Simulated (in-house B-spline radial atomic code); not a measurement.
**Ac²³⁺: excited configurations**

Aim: the energies of several excited configurations of Ac²³⁺ above a reference configuration, each from its own self-consistent run.

The numbers are computed with in-house B-spline radial atomic code version 1 (Dirac-Hartree-Fock, average of configuration, Fermi nucleus, basis-set limit), except any that are marked as measured or tabulated.

### 1 The system

- element: actinium (Z = 89)
- charge: +23
- electrons: 66
- configuration: [Kr] 4d10 4f14 5s2 5p4
- Hamiltonian: Dirac-Coulomb
- nucleus: Fermi, rms radius 5.670 fm

Outer shells as boxes (Hund's rule):

[Kr] 4d10 4f14 5s2 5p4
```
[Kr] core
4d [↑↓][↑↓][↑↓][↑↓][↑↓]
4f [↑↓][↑↓][↑↓][↑↓][↑↓][↑↓][↑↓]
5s [↑↓]
5p [↑↓][↑ ][↑ ]
```

The boxes draw the filling by Hund's rule, which heavy ions in jj coupling don't follow; these runs average over all states of the configuration.

Settings, as recorded:

```ini
Z = 89
electrons = 66.0
configuration = [Kr] 4d10 4f14 5s2 5p4
hamiltonian = dirac
method = hf
spin_polarised = False
nucleus = fermi
rms_radius = 5.669742287528599
mass_number = 227
atomic_mass = 227.027750594
speed_of_light = 137.035999084
```

The reference is known from an earlier run: -25559.369256 hartree in all. Up to eight levels, counted from the top:

| orbital | occupation | energy (eV) | <r> (bohr) |
| --- | --- | --- | --- |
| 4p3/2 | 4 | -1480.29 | 0.3686 |
| 4d3/2 | 4 | -1229.89 | 0.3662 |
| 4d5/2 | 6 | -1192.75 | 0.3764 |
| 4f5/2 | 6 | -865.59 | 0.3652 |
| 4f7/2 | 8 | -856.21 | 0.3702 |
| 5s1/2 | 2 | -770.26 | 0.6745 |
| 5p1/2 | 1.33333 | -706.16 | 0.6933 |
| 5p3/2 | 2.66667 | -652.14 | 0.7477 |

### 2 [Kr] 4d10 4f13 5s2 5p4 8d1

Settings: those of step 1 with these lines changed.

```diff
@@ -2,3 +2,3 @@
 electrons = 66.0
-configuration = [Kr] 4d10 4f14 5s2 5p4
+configuration = [Kr] 4d10 4f13 5s2 5p4 8d1
 hamiltonian = dirac
```

Main fields of the result record, rounded:

```text
status: converged
iterations: 9
energy [hartree]: {"total": -25534.0749921, "kinetic": 30741.1414285, "nuclear": -63979.7292841, "coulomb": 8118.49253131, "exact_exchange": -413.97966784}
breit [hartree]: {"gaunt": 37.08299, "retardation": -3.912169, "frequency_dependence": -0.8506944}
qed [hartree]: {"self_energy": 29.40488, "uehling": -6.980024, "wichmann_kroll": 0.3572713}
recoil [hartree]: 0.03586735
total_with_corrections [hartree]: -25478.9368673
orbitals [hartree, bohr; first row names the columns]:
  - ["name", "occ", "eps", "<r>"]
  - ["1s1/2", 2.0, -3973.6323, 0.014332]
  - ["2s1/2", 2.0, -757.67712, 0.05942]
  - ["2p1/2", 2.0, -729.59216, 0.048387]
  - ["2p3/2", 4.0, -609.9784, 0.058163]
  - ["3s1/2", 2.0, -208.21706, 0.15428]
  - ["3p1/2", 2.0, -195.5304, 0.14536]
  - ["3p3/2", 4.0, -167.85582, 0.16287]
  - ["3d3/2", 4.0, -147.71287, 0.14095]
  - ["3d5/2", 6.0, -142.0457, 0.14618]
  - ["4s1/2", 2.0, -68.980601, 0.33488]
  - ["4p1/2", 2.0, -63.251778, 0.33414]
  - ["4p3/2", 4.0, -55.939178, 0.367]
  - ["4d3/2", 4.0, -46.719611, 0.36396]
  - ["4d5/2", 6.0, -45.336658, 0.374]
  - ["4f5/2", 5.5714, -33.39829, 0.36095]
  - ["4f7/2", 7.4286, -33.046558, 0.36576]
  - ["5s1/2", 2.0, -29.336521, 0.66679]
  - ["5p1/2", 1.3333, -26.95281, 0.68427]
  - ["5p3/2", 2.6667, -24.896407, 0.73722]
  - ["8d3/2", 0.4, -6.1485388, 2.8239]
  - ["8d5/2", 0.6, -6.0944554, 2.8498]
sum_r [bohr^k]: {"-1": 718.984, "1": 21.45394, "2": 17.49694}
energy_minus_base [hartree]: 25.2942641
energy_minus_base_with_corrections [hartree]: 25.2992101
```

Wall time 1.2 s (1 thread, shared host).

energy_minus_base is the energy less that of the reference run.

### 3 Run with [Kr] 4d10 4f13 5s2 5p4 7p1

Settings: those of step 2 with these lines changed.

```diff
@@ -2,3 +2,3 @@
 electrons = 66.0
-configuration = [Kr] 4d10 4f13 5s2 5p4 8d1
+configuration = [Kr] 4d10 4f13 5s2 5p4 7p1
 hamiltonian = dirac
```

From the record:

```text
status: converged
iterations: 9
energy [hartree]: {"total": -25537.4780052, "kinetic": 30745.1022168, "nuclear": -63999.8024411, "coulomb": 8131.26205868, "exact_exchange": -414.039839561}
breit [hartree]: {"gaunt": 37.08878, "retardation": -3.913053, "frequency_dependence": -0.8510162}
qed [hartree]: {"self_energy": 29.40567, "uehling": -6.980081, "wichmann_kroll": 0.3572755}
recoil [hartree]: 0.03587216
total_with_corrections [hartree]: -25482.3345566
orbitals [hartree, bohr; first row names the columns]:
  - ["name", "occ", "eps", "<r>"]
  - ["1s1/2", 2.0, -3973.4121, 0.014332]
  - ["2s1/2", 2.0, -757.47109, 0.05942]
  - ["2p1/2", 2.0, -729.38441, 0.048387]
  - ["2p3/2", 4.0, -609.7726, 0.058163]
  - ["3s1/2", 2.0, -208.01806, 0.15428]
  - ["3p1/2", 2.0, -195.33164, 0.14536]
  - ["3p3/2", 4.0, -167.65758, 0.16287]
  - ["3d3/2", 4.0, -147.51264, 0.14096]
  - ["3d5/2", 6.0, -141.84566, 0.14619]
  - ["4s1/2", 2.0, -68.788029, 0.33489]
  - ["4p1/2", 2.0, -63.059582, 0.33415]
  - ["4p3/2", 4.0, -55.748111, 0.36702]
  - ["4d3/2", 4.0, -46.526389, 0.36401]
  - ["4d5/2", 6.0, -45.143772, 0.37406]
  - ["4f5/2", 5.5714, -33.205134, 0.36103]
  - ["4f7/2", 7.4286, -32.853526, 0.36585]
  - ["5s1/2", 2.0, -29.158871, 0.66699]
  - ["5p1/2", 1.3333, -26.776221, 0.68444]
  - ["5p3/2", 2.6667, -24.722448, 0.73747]
  - ["7p1/2", 0.33333, -9.8086252, 1.8166]
  - ["7p3/2", 0.66667, -9.3748155, 1.902]
sum_r [bohr^k]: {"-1": 719.2095, "1": 20.49104, "2": 12.39851}
energy_minus_base [hartree]: 21.891251
energy_minus_base_with_corrections [hartree]: 21.9015208
```

Wall time 1.2 s (1 thread, shared host).

Radial density 4πr²n(r) and radial functions P(r) = rR(r):

| r (bohr) | 4πr²n | 4f7/2 | 5p3/2 | 7p3/2 |
| --- | --- | --- | --- | --- |
| 0.00161 | 35.68 | 0.0000 | 0.0070 | 0.0033 |
| 0.00250 | 59.57 | 0.0000 | 0.0155 | 0.0072 |
| 0.00388 | 91.01 | 0.0000 | 0.0335 | 0.0155 |
| 0.00601 | 121.8 | 0.0000 | 0.0695 | 0.0322 |
| 0.00931 | 135.7 | 0.0002 | 0.1362 | 0.0631 |
| 0.0144 | 125.3 | 0.0011 | 0.2433 | 0.1127 |
| 0.0224 | 122.5 | 0.0051 | 0.3745 | 0.1732 |
| 0.0347 | 158.8 | 0.0225 | 0.4274 | 0.1967 |
| 0.0537 | 162.0 | 0.0876 | 0.2100 | 0.0938 |
| 0.0833 | 136.7 | 0.2893 | -0.3275 | -0.1555 |
| 0.129 | 163.1 | 0.7490 | -0.5742 | -0.2572 |
| 0.200 | 101.5 | 1.4076 | 0.2246 | 0.1312 |
| 0.310 | 112.2 | 1.7313 | 0.8373 | 0.3385 |
| 0.480 | 54.51 | 1.2387 | -0.4533 | -0.3529 |
| 0.744 | 16.02 | 0.4253 | -1.4314 | -0.1462 |
| 1.15 | 1.794 | 0.0491 | -0.5682 | 0.6301 |
| 1.79 | 0.7373 | 0.0009 | -0.0356 | -0.8171 |
| 2.77 | 0.1794 | 0.0000 | -0.0003 | -0.4495 |
| 4.30 | 0.0001027 | 0.0000 | 0.0000 | -0.0113 |
| 6.66 | 1.748e-09 | 0.0000 | 0.0000 | 0.0000 |

On the record's full grid the radial density has clear maxima near r = 0.0093, 0.043, 0.13, 0.31, 2.2 bohr.

X-ray form factor of the spherical density:

| sinθ/λ (1/Å) | f (electrons) |
| --- | --- |
| 0 | 66.000 |
| 0.1 | 65.123 |
| 0.2 | 62.846 |
| 0.3 | 59.804 |
| 0.4 | 56.326 |
| 0.6 | 48.431 |
| 0.8 | 40.635 |
| 1 | 34.059 |
| 1.4 | 24.499 |
| 1.8 | 18.760 |
| 2.5 | 13.885 |
| 4 | 8.200 |
| 6 | 4.912 |

### 4 [Kr] 4d10 4f14 5s2 5p3 8d1

Settings: those of step 3 with these lines changed.

```diff
@@ -2,3 +2,3 @@
 electrons = 66.0
-configuration = [Kr] 4d10 4f13 5s2 5p4 7p1
+configuration = [Kr] 4d10 4f14 5s2 5p3 8d1
 hamiltonian = dirac
```

From the record:

```text
status: converged
iterations: 9
energy [hartree]: {"total": -25540.8568816, "kinetic": 30743.3742333, "nuclear": -64032.6613244, "coulomb": 8164.98478044, "exact_exchange": -416.554570948}
breit [hartree]: {"gaunt": 37.04959, "retardation": -3.906497, "frequency_dependence": -0.8487053}
qed [hartree]: {"self_energy": 29.39685, "uehling": -6.979075, "wichmann_kroll": 0.3572168}
recoil [hartree]: 0.03584434
total_with_corrections [hartree]: -25485.7516567
orbitals [hartree, bohr; first row names the columns]:
  - ["name", "occ", "eps", "<r>"]
  - ["1s1/2", 2.0, -3972.995, 0.014332]
  - ["2s1/2", 2.0, -756.9065, 0.059415]
  - ["2p1/2", 2.0, -728.84554, 0.048383]
  - ["2p3/2", 4.0, -609.20734, 0.058158]
  - ["3s1/2", 2.0, -207.33827, 0.15429]
  - ["3p1/2", 2.0, -194.65575, 0.14538]
  - ["3p3/2", 4.0, -166.98248, 0.16291]
  - ["3d3/2", 4.0, -146.85618, 0.14098]
  - ["3d5/2", 6.0, -141.18641, 0.14621]
  - ["4s1/2", 2.0, -68.295319, 0.33577]
  - ["4p1/2", 2.0, -62.570995, 0.33517]
  - ["4p3/2", 4.0, -55.31445, 0.36832]
  - ["4d3/2", 4.0, -46.123099, 0.36563]
  - ["4d5/2", 6.0, -44.755173, 0.37584]
  - ["4f5/2", 6.0, -32.736875, 0.36426]
  - ["4f7/2", 8.0, -32.391303, 0.36922]
  - ["5s1/2", 2.0, -28.972618, 0.67072]
  - ["5p1/2", 1.0, -26.687441, 0.68886]
  - ["5p3/2", 2.0, -24.674288, 0.74225]
  - ["8d3/2", 0.4, -6.1275156, 2.8333]
  - ["8d5/2", 0.6, -6.0738403, 2.8592]
sum_r [bohr^k]: {"-1": 719.5787, "1": 21.20471, "2": 17.23495}
energy_minus_base [hartree]: 18.5123746
energy_minus_base_with_corrections [hartree]: 18.4844206
```

Run time: 1.1 s. Hardware: 1 thread, shared host.

### 5 [Kr] 4d9 4f14 5s2 5p4 5d1

Settings: those of step 4 with these lines changed.

```diff
@@ -2,3 +2,3 @@
 electrons = 66.0
-configuration = [Kr] 4d10 4f14 5s2 5p3 8d1
+configuration = [Kr] 4d9 4f14 5s2 5p4 5d1
 hamiltonian = dirac
```

From the record:

```text
status: converged
iterations: 9
energy [hartree]: {"total": -25535.6270728, "kinetic": 30741.0076153, "nuclear": -64035.4542876, "coulomb": 8172.51520978, "exact_exchange": -413.695610233}
breit [hartree]: {"gaunt": 37.04713, "retardation": -3.906703, "frequency_dependence": -0.8503849}
qed [hartree]: {"self_energy": 29.40307, "uehling": -6.979973, "wichmann_kroll": 0.3572686}
recoil [hartree]: 0.03587455
total_with_corrections [hartree]: -25480.520799
orbitals [hartree, bohr; first row names the columns]:
  - ["name", "occ", "eps", "<r>"]
  - ["1s1/2", 2.0, -3973.0037, 0.014332]
  - ["2s1/2", 2.0, -756.96111, 0.059414]
  - ["2p1/2", 2.0, -728.90026, 0.048381]
  - ["2p3/2", 4.0, -609.26164, 0.058155]
  - ["3s1/2", 2.0, -207.30978, 0.15426]
  - ["3p1/2", 2.0, -194.63721, 0.14534]
  - ["3p3/2", 4.0, -166.95047, 0.16285]
  - ["3d3/2", 4.0, -146.82908, 0.14108]
  - ["3d5/2", 6.0, -141.15557, 0.14632]
  - ["4s1/2", 2.0, -68.064284, 0.33508]
  - ["4p1/2", 2.0, -62.317263, 0.33437]
  - ["4p3/2", 4.0, -55.021569, 0.36739]
  - ["4d3/2", 3.6, -45.907665, 0.36419]
  - ["4d5/2", 5.4, -44.530905, 0.37425]
  - ["4f5/2", 6.0, -32.4866, 0.36208]
  - ["4f7/2", 8.0, -32.137223, 0.36692]
  - ["5s1/2", 2.0, -28.642597, 0.67003]
  - ["5p1/2", 1.3333, -26.284077, 0.68817]
  - ["5p3/2", 2.6667, -24.258798, 0.74187]
  - ["5d3/2", 0.4, -20.676376, 0.78774]
  - ["5d5/2", 0.6, -20.320982, 0.80322]
sum_r [bohr^k]: {"-1": 719.6101, "1": 19.45108, "2": 9.258645}
energy_minus_base [hartree]: 23.7421834
energy_minus_base_with_corrections [hartree]: 23.7152783
```

Run time: 0.9 s. Hardware: 1 thread, shared host.

### 6 Run with [Kr] 4d9 4f14 5s2 5p4 9g1

Settings: those of step 5 with these lines changed.

```diff
@@ -2,3 +2,3 @@
 electrons = 66.0
-configuration = [Kr] 4d9 4f14 5s2 5p4 5d1
+configuration = [Kr] 4d9 4f14 5s2 5p4 9g1
 hamiltonian = dirac
```

From the record:

```text
status: converged
iterations: 9
energy [hartree]: {"total": -25518.9161137, "kinetic": 30724.4473052, "nuclear": -63937.5811046, "coulomb": 8107.22643089, "exact_exchange": -413.008745192}
breit [hartree]: {"gaunt": 37.03507, "retardation": -3.90454, "frequency_dependence": -0.8505263}
qed [hartree]: {"self_energy": 29.40476, "uehling": -6.980377, "wichmann_kroll": 0.3572891}
recoil [hartree]: 0.03586482
total_with_corrections [hartree]: -25463.8185668
orbitals [hartree, bohr; first row names the columns]:
  - ["name", "occ", "eps", "<r>"]
  - ["1s1/2", 2.0, -3974.113, 0.014332]
  - ["2s1/2", 2.0, -758.0622, 0.059412]
  - ["2p1/2", 2.0, -730.00497, 0.04838]
  - ["2p3/2", 4.0, -610.3621, 0.058153]
  - ["3s1/2", 2.0, -208.35622, 0.15424]
  - ["3p1/2", 2.0, -195.68788, 0.14532]
  - ["3p3/2", 4.0, -167.99287, 0.16282]
  - ["3d3/2", 4.0, -147.88064, 0.14106]
  - ["3d5/2", 6.0, -142.20454, 0.1463]
  - ["4s1/2", 2.0, -69.043386, 0.33492]
  - ["4p1/2", 2.0, -63.295054, 0.33419]
  - ["4p3/2", 4.0, -55.990019, 0.36711]
  - ["4d3/2", 3.6, -46.871642, 0.36384]
  - ["4d5/2", 5.4, -45.491739, 0.37385]
  - ["4f5/2", 6.0, -33.457371, 0.36125]
  - ["4f7/2", 8.0, -33.106575, 0.36606]
  - ["5s1/2", 2.0, -29.456059, 0.66682]
  - ["5p1/2", 1.3333, -27.072433, 0.68428]
  - ["5p3/2", 2.6667, -25.015483, 0.73717]
  - ["9g7/2", 0.44444, -3.7372588, 4.3798]
  - ["9g9/2", 0.55556, -3.735917, 4.3819]
sum_r [bohr^k]: {"-1": 718.5104, "1": 22.99334, "2": 30.22965}
energy_minus_base [hartree]: 40.4531425
energy_minus_base_with_corrections [hartree]: 40.4175106
```

It took 1.4 s on 1 thread, shared host.

### 7 All configurations in order

| net move | configuration | energy above the reference (eV) | with Breit, QED, recoil (eV) | largest <r> (bohr) |
| --- | --- | --- | --- | --- |
| 5p → 8d | [Kr] 4d10 4f14 5s2 5p3 8d1 | 503.75 | 502.99 | 2.86 |
| 4f → 7p | [Kr] 4d10 4f13 5s2 5p4 7p1 | 595.69 | 595.97 | 1.90 |
| 4d → 5d | [Kr] 4d9 4f14 5s2 5p4 5d1 | 646.06 | 645.33 | 0.803 |
| 4f → 8d | [Kr] 4d10 4f13 5s2 5p4 8d1 | 688.29 | 688.43 | 2.85 |
| 4d → 9g | [Kr] 4d9 4f14 5s2 5p4 9g1 | 1100.79 | 1099.82 | 4.38 |

Quantum defects of the promoted electron, δ = n − ζ/√(−2ε) with ζ = 24 and ε its orbital energy in hartree:

| promotion | δ |
| --- | --- |
| 5p → 8d | 1.126 |
| 4f → 7p | 1.500 |
| 4f → 8d | 1.138 |
| 4d → 9g | 0.221 |

At the bottom stands 5p → 8d (503.75 eV), at the top 4d → 9g (1100.79 eV). 2 of them lie more than 2 % above the ionisation threshold that Koopmans' theorem gives (652.14 eV), where such states can decay by emitting an electron. Two partly filled shells share a symmetry and can mix in the average, which may lower the energy, for: 4f → 7p; 4d → 5d. These are averages over configurations, without correlation, not spectroscopic levels.
